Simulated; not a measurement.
# Zn2SbO3: one candidate of a structure search

The task: take a trial cell of Zn2SbO3 to zero force and stress.

Program: an electronic-structure code. Level of theory: DFT PBE, scalar-relativistic, plane waves, PAW. These are calculated values, not measurements.

### 1 The structure to begin with

Symmetry: P6/mmm, No. 191, hexagonal system. Conventional cell: a = 5.467 Å, b = 5.467 Å, c = 3.205 Å, α = 90.00°, β = 90.00°, γ = 120.00°. Around Zn (site symmetry -6m2) lie 6 O at 2.25 Å. Sb (site symmetry 6/mmm) is surrounded by 6 Zn at 3.16 Å and 12 O at 3.17 Å and 2 Sb at 3.21 Å. O (site symmetry mmm) is surrounded by 4 Zn at 2.25 Å and 4 Sb at 3.17 Å.

Coordinates:

```xyz
6
Lattice="5.4672 0.0000 0.0000 -2.7336 4.7348 0.0000 0.0000 0.0000 3.2052" Properties=species:S:1:pos:R:3 pbc="T T T"
Zn    2.7336    1.5783    1.6026
Zn    0.0000    3.1565    1.6026
Sb    0.0000    0.0000    1.6026
O    -1.3668    2.3674    0.0000
O     1.3668    2.3674    0.0000
O     2.7336    0.0000    0.0000
```

Recipe of the guess: species swapped into a database cell of DyB2Rh3 (P6/mmm, No. 191), with Sb on the Dy sites, Zn on the B sites and O on the Rh sites. Lengths come from tabulated atomic sizes and are only a guess.

### 2 The guess as it stands, on a coarse mesh

The input, input.yaml:

```yaml
crystal:
  lattice:
    - [5.467241, 0.0, 0.0]
    - [-2.7336205, 4.7347696, 0.0]
    - [0.0, 0.0, 3.20518025]
  atoms:
    - { symbol: Zn, position: [0.66666667, 0.33333333, 0.5] }
    - { symbol: Zn, position: [0.33333333, 0.66666667, 0.5] }
    - { symbol: Sb, position: [0.0, 0.0, 0.5] }
    - { symbol: O, position: [0.0, 0.5, 0.0] }
    - { symbol: O, position: [0.5, 0.5, 0.0] }
    - { symbol: O, position: [0.5, 0.0, 0.0] }
basis:
  ecutwfc: 420
kpoints:
  mp_grid: { grid: [6, 6, 6] }
hamiltonian:
  xc: pbe
scf:
  occupations: { method: gaussian, width: 0.1 }
  lower_state_search: "off"
output:
  forces: true
  stress: true
  eigenvalues: true
```

The run is started by

```sh
dft run input.yaml --threads 1 --pin off --max-ram 2560MiB --backend cpu --events-out ev --progress --plain --runs-dir out
```

Standard output, shortened:

```text
[...]
SCF converged after 8 iterations
Free energy (F): -14819.447146 eV
[...]
E sigma→0 (E₀):  -14819.437656 eV
Entropy (-TS):   -0.018979 eV (-3.163 meV/atom)
Fermi energy:    8.592840 eV
[...]
--- Forces (eV/Å), atoms counted from 1 ---
  atom   1  Zn     0.00000000    -0.00000000     0.00000000
  atom   2  Zn     0.00000000     0.00000000     0.00000000
  atom   3  Sb     0.00000000    -0.00000000     0.00000000
  atom   4  O      0.00000000     0.00000000     0.00000000
  atom   5  O     -0.00000000     0.00000000     0.00000000
  atom   6  O      0.00000000     0.00000000     0.00000000
[...]
--- Stress (GPa, compression-positive) ---
        0.011881       0.000000       0.000000
        0.000000       0.011881       0.000000
        0.000000       0.000000     -35.567614
  P = ⅓ Tr σ = -11.8480 GPa (-118.480 kbar)
--- Band table (eV; the first three rows and the last of 28) ---
[...]
```

Wall time 12 s (1 thread of Intel Xeon at 2.50GHz (Skylake/Cascade Lake), shared host); peak memory 0.41 GiB.

From the probe: pressure -11.8 GPa, largest force 0.00 eV/Å, gap on this mesh none (metal). A guess like this is first relaxed loosely on the coarse mesh.

(Part 1 of 3 ends here.)
